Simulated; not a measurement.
# Li5NbO5: a test of stability by relaxation, part 2 of 4

The task, for Li5NbO5: disturb the structure and relax it again.

DFT r2SCAN, scalar-relativistic, plane waves, PAW.

## 5. Relaxation of the disturbed structure

input.yaml reads:

```yaml
crystal:
  lattice:
    - [4.8361161408, -2.0050601266, 0.0023368736]
    - [4.8361161408, 2.0050601266, 0.0023368736]
    - [-1.8660104606, 0.0, 5.4785718503]
  atoms:
    - { symbol: Li, position: [0.711457683, 0.5907438955, 0.4673194968] }
    - { symbol: Li, position: [0.6910130845, 0.7030844633, 0.8493077328] }
    - { symbol: Li, position: [0.0001063508, 0.0121777296, 0.4877048749] }
    - { symbol: Li, position: [0.3091996171, 0.3212709959, 0.126102017] }
    - { symbol: Li, position: [0.2875851594, 0.2996565382, 0.6433366292] }
    - { symbol: Nb, position: [0.0001063508, 0.0121777296, -0.0122951251] }
    - { symbol: O, position: [0.8538863013, 0.8659576801, 0.1614337303] }
    - { symbol: O, position: [0.8424648197, 0.8545361985, 0.6698046854] }
    - { symbol: O, position: [0.5001063508, 0.5121777296, -0.0122951251] }
    - { symbol: O, position: [0.1577478819, 0.1698192607, 0.3056050644] }
    - { symbol: O, position: [0.1463264003, 0.1583977791, 0.8139760195] }
basis:
  ecutwfc: 500
kpoints:
  mp_grid: { grid: [6, 6, 4] }
hamiltonian:
  xc: r2scan
scf:
  occupations: { method: gaussian, width: 0.05 }
output:
  forces: true
  stress: true
  eigenvalues: true
relax:
  adjacent_minimum: "off"
  f_tol: 0.01
  max_steps: 80
  cell: { stress_tol: 0.1 }
```

Started as:

```
$ dft run input.yaml --threads 2 --pin off --max-ram 5120MiB --backend cpu --events-out ev --progress --plain --runs-dir out
```

Output:

```text
Warning: RAYON_NUM_THREADS=2 ignored (pool sized by the plan → 2); use --threads N
Engine: dft, x86_64-unknown-linux-gnu
Pseudopotentials: kind: paw
Pseudopotential: Li, paw, valence charge 3, recommended cutoff 500 eV (meta_gga), Li.paw
Pseudopotential: Nb, paw, valence charge 13, recommended cutoff 500 eV (meta_gga), Nb.paw
Pseudopotential: O, paw, valence charge 6, recommended cutoff 500 eV (meta_gga), O.paw
Functional definition: r2SCAN
  parameter k0 = 0.174
  parameter k1 = 0.065
  parameter a1 = 4.9479
  exchange = r2scan_x(k0 = k0, k1 = k1, a1 = a1)
  correlation = r2scan_c
Crystal: 11 atoms, lattice volume = 106.266 Å³
Basis set: ecut = 500 eV, 2699 PW (Γ), exchange–correlation on 160×160×180 points (64 copies of the dense FFT grid, shifted against one another)
Bands: 40, of which v1, the nominal top of the filled ones, is band 29 counted from 1 (28 counted from 0)
Symmetry: 1 space group operations
Space group: P1 (ITA 1), of the structure as read, at distance tolerance 4.7e-5 Å
k-points: 76 of 144 (time reversal used)
Non-local potential: Li, projectors of the file, l = 0: 3, l = 1: 2, l = 2: 1
Non-local potential: Nb, projectors of the file, l = 0: 3, l = 1: 2, l = 2: 2, l = 3: 1
Non-local potential: O, projectors of the file, l = 0: 2, l = 1: 2, l = 2: 1
PAW form: soft (Blöchl's): semilocal exchange-correlation on the pseudo side does not see the compensation charge
PAW frozen core: Nb, regenerated for the run's functional (the file was generated under x = pbe(κ = 0.804, μ = 0.2195149727645171), c = pbe(β = 0.06672455060314922))
PAW frozen core: O, regenerated for the run's functional (the file was generated under x = pbe(κ = 0.804, μ = 0.2195149727645171), c = pbe(β = 0.06672455060314922))
PAW one-centre angular grid: Li, 302 points (default); XC on 327 of its mesh's 2665 points in the sphere
PAW one-centre angular grid: Nb, 590 points (default); XC on 160 Gauss nodes
PAW one-centre angular grid: O, 302 points (default); XC on 160 Gauss nodes
Initial density: superposition of atomic densities (neutral atoms: chi_scale 0, normalization atom), corrected by the library's trained network
Initial wavefunctions: pseudopotential atomic-orbital guess
Functional: x = r2scan, c = r2scan; τ floored in thin density (d = 2e-4 eV/Å³)
SCF iter   1: F=—  HF=-8444.122156 eV  |F-HF|=—  |Δ(HF+E_count)|=         —  Δρ=1.30e-2  dr2=2.60e-1  dr2_τ=4.14e-1  ethr=1.77e-3  ⟨swp⟩=6.2  Hψ=12737  notcnv=0  defer=42
preconditioner: auto → Resta (q_TF=auto, 2.466 Å⁻¹)  ε∞=3.7  [insulator: Δε(μ)=3.881 eV  Ē_g=13.969 eV  σ=0.050 eV  W_gap=1.00  n_scr=24 (ndim 8)  ℏωp=22.8 eV  f_vac=0.057  D(μ)=0.00/eV (n_scr^D=0)  ε∞_Penn≈3.7]
SCF iter   2: F=—  HF=-8444.320782 eV  |F-HF|=—  |Δ(HF+E_count)|=   1.99e-1  Δρ=6.26e-3  dr2=1.75e-2  dr2_τ=1.38e-2  ethr=4.49e-4  ⟨swp⟩=2.0  Hψ=5423  notcnv=0  defer=529
SCF iter   3: F=—  HF=-8444.321043 eV  |F-HF|=—  |Δ(HF+E_count)|=   2.61e-4  Δρ=2.85e-3  dr2=6.54e-3  dr2_τ=3.94e-4  ethr=3.02e-5  ⟨swp⟩=2.0  Hψ=3844  notcnv=0  defer=529
SCF iter   4: F=—  HF=-8444.320752 eV  |F-HF|=—  |Δ(HF+E_count)|=   2.90e-4  Δρ=1.78e-3  dr2=2.26e-3  dr2_τ=2.14e-4  ethr=1.13e-5  ⟨swp⟩=2.2  Hψ=3642  notcnv=0  defer=529
SCF iter   5: F=—  HF=-8444.320396 eV  |F-HF|=—  |Δ(HF+E_count)|=   3.57e-4  Δρ=4.40e-4  dr2=1.75e-4  dr2_τ=2.02e-5  ethr=3.89e-6  ⟨swp⟩=2.0  Hψ=3846  notcnv=0  defer=529
SCF iter   6: F=—  HF=-8444.320388 eV  |F-HF|=—  |Δ(HF+E_count)|=   7.39e-6  Δρ=1.37e-4  dr2=2.86e-5  dr2_τ=1.18e-6  ethr=3.02e-7  ⟨swp⟩=2.4  Hψ=4669  notcnv=0  defer=529
SCF iter   7: F=—  HF=-8444.320455 eV  |F-HF|=—  |Δ(HF+E_count)|=   6.71e-5  Δρ=6.27e-5  dr2=3.97e-6  dr2_τ=4.64e-7  ethr=4.94e-8  ⟨swp⟩=2.0  Hψ=4622  notcnv=0  defer=529
SCF iter   8: F=—  HF=-8444.320455 eV  |F-HF|=—  |Δ(HF+E_count)|=   6.04e-7  Δρ=2.57e-5  dr2=5.15e-7  dr2_τ=8.05e-8  ethr=6.84e-9  ⟨swp⟩=2.0  Hψ=3985  notcnv=0  defer=529
SCF iter   9: F=-8444.320455 eV  HF=-8444.320455 eV  |F-HF|=2.38e-9  |Δ(HF+E_count)|=   2.03e-8  Δρ=5.03e-6  dr2=2.62e-8  dr2_τ=4.29e-9  ethr=1.72e-10  ⟨swp⟩=10.1  Hψ=14073  notcnv=0
SCF 1 converged in 9 iterations: F = -8444.320455 eV  dr2 = 2.62e-8
relax step   1: F+E_penalty+E_count = -8444.32045462 eV  Δ(F+E_penalty+E_count) = +0.000e0 eV  max|allowed force component| = 1.794e0 eV/Å  Δτ_max = 0.0000 Å  P = +0.337 GPa  Ω = 106.266 Å³  (9 SCF iters, dr2 threshold 1.00e-7 eV, accepted)
Crystal: 11 atoms, lattice volume = 106.351 Å³
Basis set: ecut = 500 eV, 2695 PW (Γ), exchange–correlation on 160×160×180 points (64 copies of the dense FFT grid, shifted against one another)
Initial density: handed on by an earlier stage of this run
Initial wavefunctions: those handed on with the density
iter 1 solved again at ethr=1.18e-4 eV; its pass at ethr=3.10e-3 eV (dr2=6.85e-2 eV) is discarded
SCF iter   1: F=—  HF=-8444.978753 eV  |F-HF|=—  |Δ(HF+E_count)|=         —  Δρ=1.11e-2  dr2=6.68e-2  dr2_τ=5.37e-1  ethr=1.18e-4  ⟨swp⟩=2.2  Hψ=14312  notcnv=0
preconditioner: auto → Resta (q_TF=auto, 2.466 Å⁻¹)  ε∞=3.7  [insulator: Δε(μ)=3.556 eV  Ē_g=13.857 eV  σ=0.050 eV  W_gap=1.00  n_scr=24 (ndim 8)  ℏωp=22.8 eV  f_vac=0.070  D(μ)=0.00/eV (n_scr^D=0)  ε∞_Penn≈3.7]
SCF iter   2: F=—  HF=-8445.040241 eV  |F-HF|=—  |Δ(HF+E_count)|=   6.15e-2  Δρ=5.99e-3  dr2=2.00e-2  dr2_τ=2.52e-3  ethr=1.15e-4  ⟨swp⟩=2.1  Hψ=6008  notcnv=0
SCF iter   3: F=—  HF=-8445.052261 eV  |F-HF|=—  |Δ(HF+E_count)|=   1.20e-2  Δρ=2.77e-3  dr2=7.49e-3  dr2_τ=1.14e-3  ethr=3.45e-5  ⟨swp⟩=2.0  Hψ=6005  notcnv=0
SCF iter   4: F=—  HF=-8445.051416 eV  |F-HF|=—  |Δ(HF+E_count)|=   8.46e-4  Δρ=4.10e-4  dr2=1.87e-4  dr2_τ=3.69e-5  ethr=1.29e-5  ⟨swp⟩=2.1  Hψ=4123  notcnv=0
SCF iter   5: F=—  HF=-8445.051565 eV  |F-HF|=—  |Δ(HF+E_count)|=   1.50e-4  Δρ=1.99e-4  dr2=3.21e-5  dr2_τ=4.50e-6  ethr=3.22e-7  ⟨swp⟩=2.7  Hψ=4551  notcnv=0
SCF iter   6: F=—  HF=-8445.051591 eV  |F-HF|=—  |Δ(HF+E_count)|=   2.50e-5  Δρ=1.32e-4  dr2=1.59e-5  dr2_τ=2.25e-6  ethr=5.54e-8  ⟨swp⟩=2.0  Hψ=5168  notcnv=0
SCF iter   7: F=-8445.051588 eV  HF=-8445.051588 eV  |F-HF|=7.70e-9  |Δ(HF+E_count)|=   2.51e-6  Δρ=3.12e-5  dr2=8.34e-7  dr2_τ=1.07e-7  ethr=1.90e-9  ⟨swp⟩=4.4  Hψ=11762  notcnv=0
SCF 2 converged in 7 iterations: F = -8445.051588 eV  dr2 = 8.34e-7
relax step   2: F+E_penalty+E_count = -8445.05158798 eV  Δ(F+E_penalty+E_count) = -7.311e-1 eV  max|allowed force component| = 1.316e0 eV/Å  Δτ_max = 0.1949 Å  P = +0.340 GPa  Ω = 106.351 Å³  energy of the carried Pulay correction = -3.273e-5 eV  (7 SCF iters, dr2 threshold 1.10e-6 eV, accepted)
Crystal: 11 atoms, lattice volume = 106.536 Å³
iter 1 solved again at ethr=9.29e-5 eV; its pass at ethr=3.10e-3 eV (dr2=5.39e-2 eV) is discarded
SCF iter   1: F=—  HF=-8445.388445 eV  |F-HF|=—  |Δ(HF+E_count)|=         —  Δρ=8.93e-3  dr2=5.32e-2  dr2_τ=1.43e-1  ethr=9.29e-5  ⟨swp⟩=2.1  Hψ=12726  notcnv=0
preconditioner: auto → Resta (q_TF=auto, 2.465 Å⁻¹)  ε∞=3.7  [insulator: Δε(μ)=3.527 eV  Ē_g=13.922 eV  σ=0.050 eV  W_gap=1.00  n_scr=24 (ndim 8)  ℏωp=22.8 eV  f_vac=0.074  D(μ)=0.00/eV (n_scr^D=0)  ε∞_Penn≈3.7]
SCF iter   2: F=—  HF=-8445.428255 eV  |F-HF|=—  |Δ(HF+E_count)|=   3.98e-2  Δρ=4.97e-3  dr2=1.80e-2  dr2_τ=1.49e-3  ethr=9.17e-5  ⟨swp⟩=2.0  Hψ=6006  notcnv=0
SCF iter   3: F=—  HF=-8445.435425 eV  |F-HF|=—  |Δ(HF+E_count)|=   7.17e-3  Δρ=1.78e-3  dr2=3.17e-3  dr2_τ=5.03e-4  ethr=3.10e-5  ⟨swp⟩=2.0  Hψ=6004  notcnv=0
SCF iter   4: F=—  HF=-8445.434888 eV  |F-HF|=—  |Δ(HF+E_count)|=   5.36e-4  Δρ=3.99e-4  dr2=1.42e-4  dr2_τ=2.57e-5  ethr=5.46e-6  ⟨swp⟩=2.0  Hψ=3993  notcnv=0
SCF iter   5: F=—  HF=-8445.435038 eV  |F-HF|=—  |Δ(HF+E_count)|=   1.50e-4  Δρ=1.34e-4  dr2=1.75e-5  dr2_τ=2.74e-6  ethr=2.45e-7  ⟨swp⟩=2.6  Hψ=4891  notcnv=0
SCF iter   6: F=—  HF=-8445.435048 eV  |F-HF|=—  |Δ(HF+E_count)|=   9.71e-6  Δρ=8.16e-5  dr2=5.80e-6  dr2_τ=8.10e-7  ethr=3.01e-8  ⟨swp⟩=2.0  Hψ=5168  notcnv=0
SCF iter   7: F=-8445.435047 eV  HF=-8445.435047 eV  |F-HF|=7.15e-8  |Δ(HF+E_count)|=   6.55e-7  Δρ=3.44e-5  dr2=9.07e-7  dr2_τ=1.10e-7  ethr=1.90e-9  ⟨swp⟩=3.3  Hψ=10799  notcnv=0
SCF 3 converged in 7 iterations: F = -8445.435047 eV  dr2 = 9.07e-7
relax step   3: F+E_penalty+E_count = -8445.43504701 eV  Δ(F+E_penalty+E_count) = -3.835e-1 eV  max|allowed force component| = 1.016e0 eV/Å  Δτ_max = 0.1927 Å  P = +0.333 GPa  Ω = 106.536 Å³  energy of the carried Pulay correction = -1.031e-4 eV  (7 SCF iters, dr2 threshold 1.10e-6 eV, accepted)
[... 13 lines left out ...]
relax step   4: F+E_penalty+E_count = -8445.73664603 eV  Δ(F+E_penalty+E_count) = -3.016e-1 eV  max|allowed force component| = 9.061e-1 eV/Å  Δτ_max = 0.2000 Å  P = +0.698 GPa  Ω = 105.635 Å³  energy of the carried Pulay correction = +2.419e-4 eV  (8 SCF iters, dr2 threshold 1.10e-6 eV, accepted)
[... 13 lines left out ...]
relax step   5: F+E_penalty+E_count = -8445.99187622 eV  Δ(F+E_penalty+E_count) = -2.552e-1 eV  max|allowed force component| = 7.348e-1 eV/Å  Δτ_max = 0.1949 Å  P = +0.071 GPa  Ω = 106.071 Å³  energy of the carried Pulay correction = +7.451e-5 eV  (8 SCF iters, dr2 threshold 1.10e-6 eV, accepted)
[... 12 lines left out ...]
relax step   6: F+E_penalty+E_count = -8446.16313954 eV  Δ(F+E_penalty+E_count) = -1.713e-1 eV  max|allowed force component| = 3.348e-1 eV/Å  Δτ_max = 0.2000 Å  P = -0.060 GPa  Ω = 106.012 Å³  energy of the carried Pulay correction = +9.710e-5 eV  (7 SCF iters, dr2 threshold 1.10e-6 eV, accepted)
[... 11 lines left out ...]
relax step   7: F+E_penalty+E_count = -8446.19506461 eV  Δ(F+E_penalty+E_count) = -3.193e-2 eV  max|allowed force component| = 3.254e-2 eV/Å  Δτ_max = 0.1072 Å  P = +0.096 GPa  Ω = 106.225 Å³  energy of the carried Pulay correction = +1.547e-5 eV  (7 SCF iters, dr2 threshold 1.10e-6 eV, accepted)
[... 9 lines left out ...]
relax step   8: F+E_penalty+E_count = -8446.19525329 eV  Δ(F+E_penalty+E_count) = -1.887e-4 eV  max|allowed force component| = 4.047e-2 eV/Å  Δτ_max = 0.0048 Å  P = -0.077 GPa  Ω = 106.279 Å³  energy of the carried Pulay correction = -5.078e-6 eV  (5 SCF iters, dr2 threshold 1.70e-7 eV, accepted)
[... 9 lines left out ...]
relax step   9: F+E_penalty+E_count = -8446.19535635 eV  Δ(F+E_penalty+E_count) = -1.031e-4 eV  max|allowed force component| = 3.752e-3 eV/Å  Δτ_max = 0.0025 Å  P = -0.011 GPa  Ω = 106.283 Å³  energy of the carried Pulay correction = -6.755e-6 eV  (5 SCF iters, dr2 threshold 1.02e-7 eV, accepted)
Initial wavefunctions: pseudopotential atomic-orbital guess (no wavefunctions were taken with the density)
iter 1 solved again at ethr=8.77e-8 eV; its pass at ethr=3.10e-3 eV (dr2=5.09e-5 eV) is discarded
SCF iter   1: F=—  HF=-8446.195301 eV  |F-HF|=—  |Δ(HF+E_count)|=         —  Δρ=5.88e-6  dr2=2.85e-8  dr2_τ=3.64e-9  ethr=8.77e-8  ⟨swp⟩=3.0  Hψ=20457  notcnv=0
preconditioner: auto → Resta (q_TF=auto, 2.466 Å⁻¹)  ε∞=3.6  [insulator: Δε(μ)=3.635 eV  Ē_g=14.079 eV  σ=0.050 eV  W_gap=1.00  n_scr=24 (ndim 8)  ℏωp=22.8 eV  f_vac=0.090  D(μ)=0.00/eV (n_scr^D=0)  ε∞_Penn≈3.6]
SCF iter   2: F=—  HF=-8446.195362 eV  |F-HF|=—  |Δ(HF+E_count)|=   6.09e-5  Δρ=3.32e-6  dr2=1.01e-8  dr2_τ=9.85e-10  ethr=4.91e-11  ⟨swp⟩=2.0  Hψ=5235  notcnv=0
SCF iter   3: F=—  HF=-8446.195362 eV  |F-HF|=—  |Δ(HF+E_count)|=   8.20e-9  Δρ=1.88e-6  dr2=3.89e-9  dr2_τ=5.04e-10  ethr=1.74e-11  ⟨swp⟩=2.1  Hψ=4125  notcnv=0
SCF iter   4: F=-8446.195362 eV  HF=-8446.195362 eV  |F-HF|=3.64e-12  |Δ(HF+E_count)|=   1.34e-9  Δρ=2.56e-7  dr2=6.94e-11  dr2_τ=2.25e-11  ethr=1.00e-12  ⟨swp⟩=2.7  Hψ=10750  notcnv=0
SCF 10 converged in 4 iterations: F = -8446.195362 eV  dr2 = 6.94e-11
relax step  10: F+E_penalty+E_count = -8446.19536234 eV  Δ(F+E_penalty+E_count) = -5.989e-6 eV  max|allowed force component| = 3.816e-3 eV/Å  Δτ_max = 0.0000 Å  P = -0.011 GPa  Ω = 106.283 Å³  stress off target by 2.91e-2 GPa  SCF on the basis re-selected at this cell (its energy is not comparable with the rows above)  (4 SCF iters)
basis re-selected at this cell: Δ(F+E_penalty+E_count) = -5.989e-6 eV, ΔP = -0.000 GPa vs the last step (what re-selecting the basis moved, of the pressure what is left beyond the Pulay correction that the steps carried, after the strain that the cell walked since its last selection, with what the two solves' SCF thresholds leave and, on support functions, any second-order correction that the steps lacked; it is no measure of the basis error at this ecutwfc). This SCF's stress stands 2.91e-2 GPa from its target on what of the cell is left free (relax.cell.stress_tol is 1.00e-1 GPa) and its largest allowed force component is 3.82e-3 eV/Å (relax.f_tol is 1.00e-2 eV/Å): within both
SCF converged after 4 iterations
Free energy (F): -8446.195362 eV
Harris-Foulkes:  -8446.195362 eV  (|F-HF|=3.64e-12)
Internal energy: -8446.195362 eV  (E = F + TS)
E sigma→0 (E₀):  -8446.195362 eV
Fermi energy:    6.613387 eV
--- Per-component energies (eV) ---
  E_band       = -693.141336
  E_kinetic    = 1395.658144
  E_local      = -3822.442415  (includes V_loc(G=0)·N_el)
  E_nonlocal   = 183.744191
  E_hartree    = 1358.359440
  E_xc         = -596.399601
  E_vxc        = -851.176313  (∫ρ·V_xc dr)
  E_paw        = -3997.546474  (= ΣΔE_a)
  E_vpaw       = -370.275051  (= ΣTr[D̂ρ^β])
  E_aug_tail   = 0.004725  (compensation charges beyond the density's cutoff)
  E_vtau       = 54.626570  (kinetic-family band-sum trace: ∫τ·v_τ [+ j·A + Jᵃ·Aᵃ] dr)
  E_ewald      = -2967.221235
  E_core_change = -0.352135  (= ΣΔE_core)
  E_smearing   = -0.000000  (= −TS)
  E_closure    = 0.000000  (closes the sum)
  Σ components = -8446.195362   (vs F -8446.195362, Δ=0.00e0)
--- Forces (eV/Å), atoms counted from 1 ---
  atom   1  Li    -0.00050758    -0.00001261    -0.00132186
  atom   2  Li    -0.00378374    -0.00003452     0.00045915
  atom   3  Li    -0.00002911     0.00008369    -0.00001696
  atom   4  Li     0.00381594     0.00000251    -0.00052467
  atom   5  Li     0.00056603    -0.00000030     0.00136156
  atom   6  Nb    -0.00085869     0.00004518     0.00012071
  atom   7  O     -0.00213733    -0.00001154    -0.00109044
  atom   8  O      0.00035240    -0.00002498     0.00285082
  atom   9  O      0.00021376    -0.00013268    -0.00017180
  atom  10  O     -0.00001660    -0.00001061    -0.00274325
  atom  11  O      0.00238247     0.00009627     0.00107677
  max |Σ_I F_I| component: 2.45e-6 eV/Å
--- Stress (GPa, compression-positive) ---
        0.013643      -0.000540       0.008887
       -0.000540      -0.029047       0.000203
        0.008889       0.000203      -0.018720
  P = ⅓ Tr σ = -0.0114 GPa (-0.114 kbar)
--- Band table (eV; the first three rows and the last of 76) ---
  k-point 0: bands = ["-51.2621", "-39.6489", "-39.3897", "-39.3487", "-39.0031", "-38.9708", "-26.7137", "-26.6777", "-26.6764", "-13.2817", "-12.5662", "-12.1316", "-11.6585", "-11.3789", "0.8532", "1.4307", "1.6992", "1.7327", "1.7650", "2.6432", "2.7329", "2.7555", "3.0515", "3.6228", "3.6663", "4.2671", "4.4990", "4.6669", "4.7376", "8.4305", "8.7493", "9.5926", "9.9778", "11.7363", "13.9581", "14.3257", "15.3254", "15.6121", "15.7150", "17.2132"]
  k-point 1: bands = ["-51.2621", "-39.6490", "-39.3895", "-39.3488", "-39.0037", "-38.9703", "-26.7134", "-26.6777", "-26.6760", "-13.2796", "-12.5320", "-12.1288", "-11.6728", "-11.4221", "0.9184", "1.6211", "1.6493", "1.8146", "1.9612", "2.6367", "2.6952", "2.7912", "3.2176", "3.4670", "3.6645", "4.1545", "4.1912", "4.2832", "4.6118", "8.6017", "8.7887", "9.6965", "10.3263", "11.7806", "13.6794", "14.4726", "14.6716", "15.7259", "16.5526", "17.1405"]
  k-point 2: bands = ["-51.2621", "-39.6490", "-39.3893", "-39.3488", "-39.0043", "-38.9699", "-26.7131", "-26.6777", "-26.6756", "-13.2777", "-12.5053", "-12.0785", "-11.7623", "-11.4297", "0.8981", "1.6307", "1.8996", "2.0070", "2.3379", "2.5807", "2.6490", "2.9606", "3.1083", "3.2812", "3.6252", "3.6638", "3.8957", "4.1748", "4.5607", "8.6674", "8.9240", "9.7577", "10.7953", "11.8057", "13.1860", "14.3398", "14.8431", "15.8564", "16.9527", "17.1212"]
  k-point 75: bands = ["-51.2621", "-39.6488", "-39.3896", "-39.3490", "-39.0046", "-38.9699", "-26.7140", "-26.6779", "-26.6756", "-13.2501", "-12.3770", "-12.2405", "-11.8001", "-11.3705", "0.8502", "1.7266", "1.9379", "2.0373", "2.0615", "2.1482", "2.6090", "2.9900", "2.9941", "3.4839", "3.6121", "4.1327", "4.1932", "4.2218", "4.5557", "8.4649", "8.6254", "9.7111", "11.3251", "11.6791", "12.6965", "14.2081", "15.4414", "16.1500", "16.4507", "17.4386"]
--- Relaxed structure (9 steps of the walk, 9 accepted, 1 SCFs on fresh bases) ---
  F+E_penalty+E_count = -8446.19536234 eV   max|allowed force component| = 3.816e-3 eV/Å   (the final SCF, on the basis selected at the relaxed cell)
  cell:  # Å, volume = 106.2833 Å³
    - [4.836036411677393, -2.0052133945024555, 0.0029419487705658106]
    - [4.836050681257941, 2.0052477980968306, 0.0029299354890023614]
    - [-1.865303941526615, -2.3052379215232247e-5, 5.478868602597386]
  atoms:
    - { symbol: Li, position: [0.7125496210311012, 0.7125186258815753, 0.3445046775118179] }
    - { symbol: Li, position: [0.690999913880056, 0.6909806483822458, 0.8615176378027625] }
    - { symbol: Li, position: [-0.0001683774886831052, 0.00016372596440755727, 0.4999960889242238] }
    - { symbol: Li, position: [0.3090280528066921, 0.3090084359036935, 0.13848554420073156] }
    - { symbol: Li, position: [0.2874815506504306, 0.28744585041029314, 0.6554922139034021] }
    - { symbol: Nb, position: [0.00043631475783810394, -0.00042927884467165446, -6.402231201988914e-7] }
    - { symbol: O, position: [0.8537082794483053, 0.8538444271673812, 0.17368529394456506] }
    - { symbol: O, position: [0.8422963402303638, 0.8424794684088927, 0.6820184973459422] }
    - { symbol: O, position: [0.4999932448661115, 0.5000028932099114, 7.241379944650022e-6] }
    - { symbol: O, position: [0.15751488217824028, 0.15770259720144764, 0.3179820994003087] }
    - { symbol: O, position: [0.1461601772395439, 0.14628260641482244, 0.8263113459094217] }
```

Wall time 2.8 min (2 threads of Intel Xeon 6975P-C (Granite Rapids), shared host); peak memory 0.86 GiB.

Relaxation path:

| step | E - E(step 1) (eV/cell) | largest force component (eV/Å) | pressure (GPa) | volume (Å³) |
| --- | --- | --- | --- | --- |
| 1 | 0.0000 | 1.7941 | 0.34 | 106.27 |
| 2 | -0.7311 | 1.3160 | 0.34 | 106.35 |
| 3 | -1.1146 | 1.0157 | 0.33 | 106.54 |
| 4 | -1.4162 | 0.9061 | 0.70 | 105.63 |
| 5 | -1.6714 | 0.7348 | 0.07 | 106.07 |
| 6 | -1.8427 | 0.3348 | -0.06 | 106.01 |
| 7 | -1.8746 | 0.0325 | 0.10 | 106.23 |
| 8 | -1.8748 | 0.0405 | -0.08 | 106.28 |
| 9 | -1.8749 | 0.0038 | -0.01 | 106.28 |
| 10 | -1.8749 | 0.0038 | -0.01 | 106.28 |

Step 1 is the start. Step 10 repeats the geometry before it on a plane-wave basis chosen anew for that cell, so its energy need not be comparable with the rows above.

|  | before | after | change |
| --- | --- | --- | --- |
| a (Å) | 5.235 | 5.235 | 0.0 % |
| b (Å) | 5.235 | 5.235 | 0.0 % |
| c (Å) | 5.788 | 5.788 | 0.0 % |
| α (°) | 107.30 | 107.29 | 0.0 % |
| β (°) | 107.30 | 107.29 | 0.0 % |
| volume (Å³/atom) | 9.66 | 9.66 | 0.0 % |
| shortest distance (Å) | 1.910 | 1.927 | +0.9 % |
| space group (0.01 Å) | P1 | C2/m | changed |

## 6. The disturbance

All atoms moved at random, sigma 0.1 Å a component. Displacements in the unstrained cell, with the mean shift removed:

```csv
atom,ux (Å),uy (Å),uz (Å)
Li1,-0.036,0.059,-0.070
Li2,0.036,0.080,0.024
Li3,-0.086,-0.084,-0.134
Li4,0.034,-0.084,0.068
Li5,0.047,-0.061,0.072
Nb6,0.049,-0.121,0.140
O7,0.018,-0.103,-0.144
O8,-0.093,0.140,0.009
O9,0.053,0.041,-0.007
O10,0.098,0.114,-0.040
O11,-0.121,0.021,0.084
```

(Continued in part 3 of 4.)
